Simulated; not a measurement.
# Cu3O2 (I4/mmm) in the unnamed code: convergence with wavefunction cutoff

Aim: find how far wavefunction cutoff must go before the results for Cu3O2 settle, at r2SCAN. This setting moves, with any that are tied to it; all else stays.

Everything below comes from runs of the unnamed code. Logs are shortened: lines on timing, memory, paths and dates and some standing lists are left out, and cuts for length are marked.

### 1 The crystal as given

Symmetry: I4/mmm, No. 139, tetragonal system. The conventional cell has a = 4.046 Å, b = 4.046 Å, c = 7.347 Å, α = 90.00°, β = 90.00°, γ = 90.00°. Cu (site symmetry 4/mmm) is surrounded by 4 O at 2.02 Å. Cu (site symmetry -4m2) has 2 O at 1.84 Å as nearest neighbours. O (site symmetry mmm) is surrounded by 4 Cu at 1.84 to 2.02 Å.

The cell comes from a database or a generator and needn't be the stable form of this composition.

### 2 With wavefunction cutoff 400 eV

The input, input.yaml:

```yaml
crystal:
  lattice:
    - [-2.022982, 2.022982, 3.673617]
    - [2.022982, -2.022982, 3.673617]
    - [2.022982, 2.022982, -3.673617]
  atoms:
    - { symbol: Cu, position: [0.0, 0.0, 0.0] }
    - { symbol: Cu, position: [0.75, 0.25, 0.5] }
    - { symbol: Cu, position: [0.25, 0.75, 0.5] }
    - { symbol: O, position: [0.5, 0.0, 0.5] }
    - { symbol: O, position: [0.0, 0.5, 0.5] }
hamiltonian:
  xc: r2scan
  pseudopotentials: { kind: paw, source: jth }
kpoints:
  mp_grid: { grid: [8, 8, 8] }
scf:
  occupations: { method: gaussian, width: 0.05 }
output:
  forces: true
  stress: true
  eigenvalues: true
basis:
  ecutwfc: "400 eV"
```

Potentials or basis: JTH PAW.

Command:

```bash
dft run input.yaml --threads 2 --pin off --max-ram 5632MiB --backend cpu --events-out ev --progress --plain --runs-dir out
```

Run time: 15 s. Hardware: 2 threads of AMD EPYC, shared host; peak memory 0.53 GiB.

Results:

```
Free energy            : -21024.0692 eV
Pressure               : -3.6 GPa
Band gap on the k mesh : none (metal or under the smearing width)
```

### 3 With wavefunction cutoff 500 eV

input.yaml: that of step 2 with these lines changed.

```diff
@@ -23,2 +23,2 @@
 basis:
-  ecutwfc: "400 eV"
+  ecutwfc: "500 eV"
```

Potentials or basis: JTH PAW.

Command:

```bash
dft run input.yaml --threads 2 --pin off --max-ram 5632MiB --backend cpu --events-out ev --progress --plain --runs-dir out
```

Run time: 27 s. Hardware: 2 threads of AMD EPYC, shared host; peak memory 0.62 GiB.

Results:

| Item | Value |
| --- | --- |
| Free energy | -21025.0414 eV |
| Pressure | -3.6 GPa |
| Band gap on the k mesh | none (metal or under the smearing width) |

### 4 With wavefunction cutoff 600 eV

input.yaml: that of step 3 with these lines changed.

```diff
@@ -23,2 +23,2 @@
 basis:
-  ecutwfc: "500 eV"
+  ecutwfc: "600 eV"
```

Command:

```bash
dft run input.yaml --threads 2 --pin off --max-ram 5632MiB --backend cpu --events-out ev --progress --plain --runs-dir out
```

It took 33 s on 2 threads of AMD EPYC, shared host; peak memory 0.74 GiB.

Results:

* Free energy: -21025.3645 eV
* Pressure: -3.6 GPa
* Band gap on the k mesh: none (metal or under the smearing width)

### 5 With wavefunction cutoff 700 eV

input.yaml: that of step 4 with these lines changed.

```diff
@@ -23,2 +23,2 @@
 basis:
-  ecutwfc: "600 eV"
+  ecutwfc: "700 eV"
```

Command:

```bash
dft run input.yaml --threads 2 --pin off --max-ram 5632MiB --backend cpu --events-out ev --progress --plain --runs-dir out
```

Run time: 31 s. Hardware: 2 threads of AMD EPYC, shared host; peak memory 0.9 GiB.

What came out:

```
Free energy            : -21025.4181 eV
Pressure               : -3.6 GPa
Band gap on the k mesh : none (metal or under the smearing width)
```

### 6 With wavefunction cutoff 850 eV

input.yaml: that of step 5 with these lines changed.

```diff
@@ -23,2 +23,2 @@
 basis:
-  ecutwfc: "700 eV"
+  ecutwfc: "850 eV"
```

Potentials or basis: JTH PAW.

Command:

```bash
dft run input.yaml --threads 2 --pin off --max-ram 5632MiB --backend cpu --events-out ev --progress --plain --runs-dir out
```

Wall time 44 s (2 threads of AMD EPYC, shared host); peak memory 0.95 GiB.

It converged, with:

```yaml
Free_energy: -21025.4762 eV
Pressure: -3.7 GPa
Band_gap_on_the_k_mesh: none (metal or under the smearing width)
```

### 7 With wavefunction cutoff 1000 eV

input.yaml: that of step 6 with these lines changed.

```diff
@@ -23,2 +23,2 @@
 basis:
-  ecutwfc: "850 eV"
+  ecutwfc: "1000 eV"
```

Command:

```bash
dft run input.yaml --threads 2 --pin off --max-ram 5632MiB --backend cpu --events-out ev --progress --plain --runs-dir out
```

It took 47 s on 2 threads of AMD EPYC, shared host; peak memory 1.2 GiB.

The run converged. Its results:

* Free energy: -21025.5080 eV
* Pressure: -3.7 GPa
* Band gap on the k mesh: none (metal or under the smearing width)

### 8 With wavefunction cutoff 1200 eV

input.yaml: that of step 7 with these lines changed.

```diff
@@ -23,2 +23,2 @@
 basis:
-  ecutwfc: "1000 eV"
+  ecutwfc: "1200 eV"
```

Command:

```bash
dft run input.yaml --threads 2 --pin off --max-ram 5632MiB --backend cpu --events-out ev --progress --plain --runs-dir out
```

It took 63 s on 2 threads of AMD EPYC, shared host; peak memory 1.4 GiB.

Results (log left out):

```
Free energy            : -21025.5136 eV
Pressure               : -3.7 GPa
Band gap on the k mesh : none (metal or under the smearing width)
```

### 9 With wavefunction cutoff 1400 eV

input.yaml: that of step 8 with these lines changed.

```diff
@@ -23,2 +23,2 @@
 basis:
-  ecutwfc: "1200 eV"
+  ecutwfc: "1400 eV"
```

Potentials or basis: JTH PAW.

Command:

```bash
dft run input.yaml --threads 2 --pin off --max-ram 5632MiB --backend cpu --events-out ev --progress --plain --runs-dir out
```

Wall time 87 s (2 threads of AMD EPYC, shared host); peak memory 1.7 GiB.

It converged, with:

| Quantity | Value |
| --- | --- |
| Free energy | -21025.5186 eV |
| Pressure | -3.7 GPa |
| Band gap on the k mesh | none (metal or under the smearing width) |

### 10 With wavefunction cutoff 1700 eV

input.yaml: that of step 9 with these lines changed.

```diff
@@ -23,2 +23,2 @@
 basis:
-  ecutwfc: "1400 eV"
+  ecutwfc: "1700 eV"
```

Potentials or basis: JTH PAW.

Command:

```bash
dft run input.yaml --threads 2 --pin off --max-ram 5632MiB --backend cpu --events-out ev --progress --plain --runs-dir out
```

Output:

```text
Warning: the checks of this Cu dataset prove no rule for summing its radial tables, as where they were carried onto another mesh than they were made on, and Gregory's rule is taken, under which a leading mesh point left out moves its sums only by what lay on the interval it spanned. That does not make them correct, and they differ from Quantum ESPRESSO's on this file; a re-export a fraction of a mesh step off can move them. hamiltonian.pseudopotentials.radial_quadrature: simpson_from_first_knot sums it by `pw.x`'s rule; on a PAW file no value gives `pw.x`'s numbers. What more to know: hamiltonian.pseudopotentials.radial_quadrature, in the input reference
Warning: the checks of this O dataset prove no rule for summing its radial tables, as where they were carried onto another mesh than they were made on, and Gregory's rule is taken, under which a leading mesh point left out moves its sums only by what lay on the interval it spanned. That does not make them correct, and they differ from Quantum ESPRESSO's on this file; a re-export a fraction of a mesh step off can move them. hamiltonian.pseudopotentials.radial_quadrature: simpson_from_first_knot sums it by `pw.x`'s rule; on a PAW file no value gives `pw.x`'s numbers. What more to know: hamiltonian.pseudopotentials.radial_quadrature, in the input reference
Warning: RAYON_NUM_THREADS=2 ignored (pool sized by the plan → 2); use --threads N
Engine: dft, x86_64-unknown-linux-gnu
Pseudopotentials: kind: paw
Pseudopotential: Cu, paw, valence charge 19, recommended cutoff 1350 eV (normal), Cu.paw
Pseudopotential: O, paw, valence charge 6, recommended cutoff 1380 eV (normal), O.paw
Functional definition: r2SCAN
  parameter k0 = 0.174
  parameter k1 = 0.065
  parameter a1 = 4.9479
  exchange = r2scan_x(k0 = k0, k1 = k1, a1 = a1)
  correlation = r2scan_c
Crystal: 5 atoms, lattice volume = 60.136 Å³
Basis set: ecut = 1700 eV, 9589 PW (Γ), exchange–correlation on 256×256×256 points (64 copies of the dense FFT grid, shifted against one another)
Bands: 42, of which v1, the nominal top of the filled ones, is band 35 counted from 1 (34 counted from 0)
Symmetry: 16 space group operations
Space group: I4/mmm (ITA 139), of the structure as read, at distance tolerance 3.9e-5 Å
k-points: 59 of 512
Non-local potential: Cu, projectors of the file, l = 0: 2, l = 1: 2, l = 2: 2
Non-local potential: O, projectors of the file, l = 0: 2, l = 1: 2
PAW form: soft (Blöchl's): semilocal exchange-correlation on the pseudo side does not see the compensation charge
PAW frozen core: Cu, regenerated for the run's functional (the file was generated under x = pbe(κ = 0.804, μ = 0.2195149727645171), c = pbe(β = 0.06672455060314922))
PAW frozen core: O, regenerated for the run's functional (the file was generated under x = pbe(κ = 0.804, μ = 0.2195149727645171), c = pbe(β = 0.06672455060314922))
PAW one-centre angular grid: Cu, 590 points (default); XC on 160 Gauss nodes
PAW one-centre angular grid: O, 302 points (default); XC on 160 Gauss nodes
Initial density: superposition of atomic densities (chi_scale 0.1, normalization cell, long waves kept (reshape's long-wave potential 0.03 eV rms))
Initial wavefunctions: pseudopotential atomic-orbital guess
Functional: x = r2scan, c = r2scan; τ floored in thin density (d = 2e-4 eV/Å³)
iter 1 solved again at ethr=1.83e-3 eV; its pass at ethr=3.10e-3 eV (dr2=1.26e0 eV) is discarded
SCF iter   1: F=—  HF=-21025.378275 eV  |F-HF|=—  |Δ(HF+E_count)|=         —  Δρ=6.05e-2  dr2=1.28e0  dr2_τ=6.93e-2  ethr=1.83e-3  ⟨swp⟩=1.2  Hψ=16282  notcnv=0
preconditioner: auto → LDOS  [metal: Δε(μ)=0.016 eV  Ē_g=11.364 eV  σ=0.050 eV  W_gap=0.18  n_scr=22 (ndim 8)  ℏωp=32.1 eV  f_vac=0.075  D(μ)=3.37/eV (n_scr^D=34)  β→1.0]
SCF iter   2: F=—  HF=-21025.623100 eV  |F-HF|=—  |Δ(HF+E_count)|=   2.45e-1  Δρ=3.02e-2  dr2=4.97e-1  dr2_τ=4.56e-2  ethr=1.83e-3  ⟨swp⟩=2.8  Hψ=4235  notcnv=0
SCF iter   3: F=—  HF=-21025.616451 eV  |F-HF|=—  |Δ(HF+E_count)|=   6.65e-3  Δρ=2.32e-2  dr2=2.50e-1  dr2_τ=5.16e-3  ethr=7.20e-4  ⟨swp⟩=2.1  Hψ=4933  notcnv=0  defer=136
SCF iter   4: F=—  HF=-21025.528562 eV  |F-HF|=—  |Δ(HF+E_count)|=   8.79e-2  Δρ=8.13e-3  dr2=4.37e-2  dr2_τ=6.88e-4  ethr=3.62e-4  ⟨swp⟩=2.2  Hψ=4245  notcnv=0  defer=136
SCF iter   5: F=—  HF=-21025.522292 eV  |F-HF|=—  |Δ(HF+E_count)|=   6.27e-3  Δρ=1.39e-3  dr2=6.58e-4  dr2_τ=9.41e-5  ethr=6.34e-5  ⟨swp⟩=2.0  Hψ=3239  notcnv=0  defer=136
SCF iter   6: F=—  HF=-21025.522242 eV  |F-HF|=—  |Δ(HF+E_count)|=   4.98e-5  Δρ=1.09e-3  dr2=7.42e-4  dr2_τ=8.92e-6  ethr=9.53e-7  ⟨swp⟩=2.0  Hψ=4261  notcnv=0  defer=136
SCF iter   7: F=—  HF=-21025.522158 eV  |F-HF|=—  |Δ(HF+E_count)|=   8.40e-5  Δρ=4.86e-4  dr2=1.40e-4  dr2_τ=2.65e-6  ethr=9.53e-7  ⟨swp⟩=1.1  Hψ=2348  notcnv=0  defer=136
SCF iter   8: F=—  HF=-21025.522130 eV  |F-HF|=—  |Δ(HF+E_count)|=   2.75e-5  Δρ=1.12e-4  dr2=6.54e-6  dr2_τ=1.44e-7  ethr=2.03e-7  ⟨swp⟩=2.4  Hψ=3377  notcnv=0  defer=136
SCF iter   9: F=—  HF=-21025.522081 eV  |F-HF|=—  |Δ(HF+E_count)|=   4.93e-5  Δρ=1.65e-5  dr2=9.23e-8  dr2_τ=3.73e-8  ethr=1.45e-10  ⟨swp⟩=9.0  Hψ=13134  notcnv=0
SCF iter  10: F=-21025.522081 eV  HF=-21025.522081 eV  |F-HF|=1.31e-8  |Δ(HF+E_count)|=   7.44e-8  Δρ=4.85e-6  dr2=1.30e-8  dr2_τ=1.04e-9  ethr=1.34e-10  ⟨swp⟩=2.3  Hψ=8478  notcnv=0
SCF 1 converged in 10 iterations: F = -21025.522081 eV  dr2 = 1.30e-8
SCF converged after 10 iterations
Free energy (F): -21025.522081 eV
Harris-Foulkes:  -21025.522081 eV  (|F-HF|=1.31e-8)
Internal energy: -21025.518055 eV  (E = F + TS)
E sigma→0 (E₀):  -21025.520068 eV
Entropy (-TS):   -0.004026 eV (-0.805 meV/atom)
Fermi energy:    12.153289 eV
--- Per-component energies (eV) ---
  E_band       = -1355.819914
  E_kinetic    = 1304.673539
  E_local      = -10829.639849  (includes V_loc(G=0)·N_el)
  E_nonlocal   = -3367.941717
  E_hartree    = 4632.386477
  E_xc         = -362.210014
  E_vxc        = -529.461571  (∫ρ·V_xc dr)
  E_paw        = -3204.048880  (= ΣΔE_a)
  E_vpaw       = 2764.488173  (= ΣTr[D̂ρ^β])
  E_aug_tail   = 0.000283  (compensation charges beyond the density's cutoff)
  E_vtau       = 37.287111  (kinetic-family band-sum trace: ∫τ·v_τ [+ j·A + Jᵃ·Aᵃ] dr)
  E_ewald      = -9197.776033
  E_core_change = -0.961862  (= ΣΔE_core)
  E_smearing   = -0.004026  (= −TS)
  E_closure    = 0.000000  (closes the sum)
  Σ components = -21025.522081   (vs F -21025.522081, Δ=0.00e0)
--- Forces (eV/Å), atoms counted from 1 ---
  atom   1  Cu     0.00000000     0.00000000     0.00000000
  atom   2  Cu     0.00000000    -0.00000000     0.00000000
  atom   3  Cu     0.00000000    -0.00000000     0.00000000
  atom   4  O      0.00000000     0.00000000     0.00000000
  atom   5  O      0.00000000     0.00000000     0.00000000
  max |Σ_I F_I| component: 3.47e-18 eV/Å
--- Stress (GPa, compression-positive) ---
       -3.238524       0.000000       0.000000
        0.000000      -3.238524      -0.000000
       -0.000000      -0.000000      -4.581251
  P = ⅓ Tr σ = -3.6861 GPa (-36.861 kbar)
--- Band table (eV; the first three rows and the last of 59) ---
  k-point 0: bands = ["-104.2080", "-103.8535", "-103.8519", "-60.0621", "-60.0621", "-60.0061", "-59.8602", "-59.8599", "-59.6168", "-59.6168", "-59.6040", "-59.6040", "-8.1011", "-6.9198", "5.4513", "6.4168", "6.4168", "7.0064", "7.4493", "8.9635", "9.0677", "9.0677", "9.2074", "9.6616", "9.6616", "9.8176", "9.9236", "10.0557", "10.1705", "10.1705", "10.4963", "10.6283", "11.2645", "11.2645", "12.6355", "12.8711", "17.6561", "17.6561", "19.6130", "19.7895", "23.6755", "23.7583"]
  k-point 1: bands = ["-104.2080", "-103.8534", "-103.8520", "-60.0623", "-60.0621", "-60.0059", "-59.8602", "-59.8600", "-59.6169", "-59.6148", "-59.6061", "-59.6039", "-8.0238", "-6.9605", "5.3625", "6.1709", "6.4641", "7.0120", "7.5393", "8.6150", "9.0859", "9.1298", "9.2616", "9.2913", "9.4008", "9.8777", "10.1193", "10.1483", "10.2388", "10.2586", "10.5310", "10.8869", "11.3132", "11.4093", "12.4191", "13.1083", "16.3701", "18.2126", "20.0220", "21.1717", "23.7910", "24.1084"]
  k-point 2: bands = ["-104.2080", "-103.8531", "-103.8523", "-60.0627", "-60.0621", "-60.0056", "-59.8602", "-59.8602", "-59.6171", "-59.6110", "-59.6100", "-59.6036", "-7.8294", "-7.0564", "5.1522", "5.6000", "6.4932", "7.0310", "7.2438", "8.4369", "9.0679", "9.1092", "9.2553", "9.4021", "9.5133", "9.9833", "9.9936", "10.1452", "10.1557", "10.3520", "10.4801", "11.2984", "11.4257", "12.1270", "12.1644", "13.6834", "14.7152", "19.2627", "20.5813", "21.5656", "22.5715", "24.4356"]
  k-point 58: bands = ["-104.2080", "-103.8535", "-103.8520", "-60.0622", "-60.0622", "-60.0046", "-59.8623", "-59.8594", "-59.6166", "-59.6166", "-59.6041", "-59.6041", "-7.7409", "-7.2521", "4.3321", "6.9448", "6.9448", "8.0667", "8.2226", "8.5529", "8.5529", "8.6070", "8.7682", "8.7682", "9.3087", "9.4812", "10.0079", "10.1391", "10.2768", "10.2768", "10.3569", "10.6262", "10.9796", "11.7592", "11.7592", "15.8659", "17.1345", "18.8483", "18.8483", "19.8579", "22.1600", "26.3638"]
```

Run time: 2 min. Hardware: 2 threads of AMD EPYC, shared host; peak memory 2.1 GiB.

What came out:

```yaml
Free_energy: -21025.5221 eV
Pressure: -3.7 GPa
Band_gap_on_the_k_mesh: none (metal or under the smearing width)
```

### 11 Result

```csv
wavefunction cutoff,"energy less the tightest run, at zero smearing (meV/atom)",pressure (GPa),SCF cycles,CPU time (s),peak memory (GiB)
400 eV,290.57,-3.59,10,30,0.53
500 eV,96.14,-3.61,10,54,0.62
600 eV,31.52,-3.61,10,65,0.74
700 eV,20.80,-3.63,10,61,0.9
850 eV,9.17,-3.66,10,87,0.95
1000 eV,2.81,-3.67,10,94,1.2
1200 eV,1.70,-3.68,10,130,1.4
1400 eV,0.69,-3.68,10,170,1.7
1700 eV,0.00,-3.69,10,230,2.1
```

Against the tightest run, the energy stays within 1 meV/atom from 1400 eV on; the pressure stays within 0.1 GPa from 400 eV on. The tightest run that finished is the yardstick and may itself not be fully converged.

Caveats: an odd number of electrons without spin polarisation forces a metal; a magnetic or distorted state may lie lower; the run has no spin polarisation; semilocal functionals often make such compounds metallic where correlation or magnetic order opens a gap, which also shifts bond lengths.
